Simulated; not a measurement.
# Sg⁶⁺ in [Rn] 5f14: an all-electron calculation

Wanted: eigenvalues, radial structure and energy terms of the seaborgium ion Sg6+.

Method: scalar-relativistic Kohn-Sham, PBE, spin-polarised, spherical densities, finite nucleus. Code: a radial shooting solver on a logarithmic mesh, Libxc functionals.

## 1. The system

```
element            : seaborgium (Z = 106)
charge             : +6
electrons          : 100
configuration      : [Rn] 5f14
nuclear rms radius : 5.9666 fm
```

Outer shells as boxes (Hund's rule):

Sg⁶⁺
```
[Rn] core
5f [↑↓][↑↓][↑↓][↑↓][↑↓][↑↓][↑↓]
```

In the logs a row gives level, spin channel, occupation and eigenvalue; Etot, Ekin, Encl (electron-nucleus), Eh (Hartree) and Exc are energies, all in hartree; err is the last residual, it the number of iterations.

## 2. The run

Input:

```text
Z 106
configuration [Rn] 5f14 7s0 6d0 7p0 6f0
relativity scalar-relativistic
functional pbe,pbe
spin polarised
nucleus finite rms 5.9666 fm
c 137.035999084
```

Standard output:

```text
1s      1   1.0000       -6091.97074147
2s      1   1.0000       -1209.60615930
2p      1   3.0000        -943.45539568
3s      1   1.0000        -320.75728057
3p      1   3.0000        -249.08605633
3d      1   5.0000        -200.27725778
4s      1   1.0000         -90.33660829
4p      1   3.0000         -67.07989833
4d      1   5.0000         -48.47778405
4f      1   7.0000         -30.41637732
5s      1   1.0000         -23.83072570
5p      1   3.0000         -16.23259898
5d      1   5.0000          -9.66237153
5f      1   7.0000          -3.63874885
6s      1   1.0000          -5.86231961
6p      1   3.0000          -3.95178799
7s      1   0.0000          -2.21616283
6d      1   0.0000          -2.36980188
7p      1   0.0000          -1.69505005
6f      1   0.0000          -1.26010644
1s      2   1.0000       -6091.97074147
2s      2   1.0000       -1209.60615930
2p      2   3.0000        -943.45539568
3s      2   1.0000        -320.75728057
3p      2   3.0000        -249.08605633
3d      2   5.0000        -200.27725778
4s      2   1.0000         -90.33660829
4p      2   3.0000         -67.07989833
4d      2   5.0000         -48.47778405
4f      2   7.0000         -30.41637732
5s      2   1.0000         -23.83072570
5p      2   3.0000         -16.23259898
5d      2   5.0000          -9.66237153
5f      2   7.0000          -3.63874885
6s      2   1.0000          -5.86231961
6p      2   3.0000          -3.95178799
7s      2   0.0000          -2.21616283
6d      2   0.0000          -2.36980188
7p      2   0.0000          -1.69505005
6f      2   0.0000          -1.26010644
Etot -40447.41347284132
Ekin 51242.14976181661
Encl -105489.69804078373
Eh 14412.126536788823
Exc -611.9917306630249
err 1.343571706793145e-08
it 15
```

## 3. Shells

Radial moments (bohr):

| level | occupation | energy (eV) | <r> | outermost maximum (interpolated) | 90 % within | nodes |
| --- | --- | --- | --- | --- | --- | --- |
| 1s | 2 | -165771 | 0.01087 | 0.00608 | 0.0205 | 0 |
| 2s | 2 | -32915 | 0.04558 | 0.0381 | 0.0718 | 1 |
| 2p | 6 | -25673 | 0.04465 | 0.0343 | 0.0734 | 0 |
| 3s | 2 | -8728.3 | 0.1184 | 0.109 | 0.174 | 2 |
| 3p | 6 | -6778.0 | 0.1263 | 0.116 | 0.189 | 1 |
| 3d | 10 | -5449.8 | 0.1159 | 0.0958 | 0.179 | 0 |
| 4s | 2 | -2458.2 | 0.2530 | 0.242 | 0.362 | 3 |
| 4p | 6 | -1825.3 | 0.2796 | 0.267 | 0.403 | 2 |
| 4d | 10 | -1319.1 | 0.2886 | 0.269 | 0.425 | 1 |
| 4f | 14 | -827.67 | 0.2762 | 0.228 | 0.421 | 0 |
| 5s | 2 | -648.47 | 0.5059 | 0.487 | 0.712 | 4 |
| 5p | 6 | -441.71 | 0.5794 | 0.552 | 0.821 | 3 |
| 5d | 10 | -262.93 | 0.6614 | 0.610 | 0.956 | 2 |
| 6s | 2 | -159.52 | 1.070 | 0.996 | 1.51 | 5 |
| 6p | 6 | -107.53 | 1.316 | 1.20 | 1.87 | 4 |
| 5f | 14 | -99.015 | 0.8493 | 0.702 | 1.30 | 1 |
| 6d | 0 | -64.486 | 1.742 | 1.55 | 2.51 | 3 |
| 7s | 0 | -60.305 | 2.245 | 2.14 | 3.12 | 6 |
| 7p | 0 | -46.125 | 2.709 | 2.61 | 3.76 | 5 |

Radial density 4πr²ρ:

| r (bohr) | 4πr²ρ (e/bohr) |
| --- | --- |
| 0.000635 | 29.26 |
| 0.000994 | 48.35 |
| 0.00156 | 75.99 |
| 0.00242 | 110.3 |
| 0.00378 | 144.7 |
| 0.00592 | 162.1 |
| 0.00927 | 151.0 |
| 0.0145 | 138.9 |
| 0.0225 | 178.4 |
| 0.0352 | 217.7 |
| 0.0552 | 175.4 |
| 0.0864 | 207.9 |
| 0.134 | 170.2 |
| 0.210 | 159.5 |
| 0.328 | 102.7 |
| 0.514 | 63.52 |
| 0.798 | 41.60 |
| 1.25 | 15.66 |
| 1.96 | 2.125 |
| 3.06 | 0.03166 |

Radial Coulomb (F) and exchange (G) integrals, eV:

| integral | shells | value |
| --- | --- | --- |
| F0 | 5f, 5f | 28.969 |
| F2 | 5f, 5f | 14.651 |
| F4 | 5f, 5f | 9.693 |
| F6 | 5f, 5f | 7.169 |
| F0 | 5f, 6p | 21.494 |
| F2 | 5f, 6p | 9.018 |
| G2 | 5f, 6p | 4.903 |
| G4 | 5f, 6p | 3.804 |
| F0 | 5f, 6s | 24.968 |
| G3 | 5f, 6s | 7.069 |

X-ray form factor f at sin θ/λ (1/Å): 0.05: 99.32, 0.15: 94.33, 0.25: 86.13, 0.4: 72.68, 0.6: 58.43, 1: 41.77, 1.5: 30.39.

## 4. Summary of results

```
                        quantity                   value
                    total energy     -40447.4135 hartree
exchange-correlation share of it                  1.51 %
                            −T/E                  1.2669
          highest occupied level          5f, -99.015 eV
    most extended occupied level  6p up, <r> = 1.32 bohr
 radius at density 0.001 e/bohr³               2.79 bohr
    maxima of the radial density                       5
         ionisation energy, NIST         109 (theory) eV
```

**Reading.** 6 principal shells are occupied and 5 maxima appear in the radial density; where shells overlap, one shows as a shoulder or not at all. Relativity lifts −T/E to 1.267. The top level binds by 99.015 eV, 91 % of the NIST ionisation energy of 109 eV. 

Run time: the run behind this needed 0.48 s on one thread (processor not recorded).
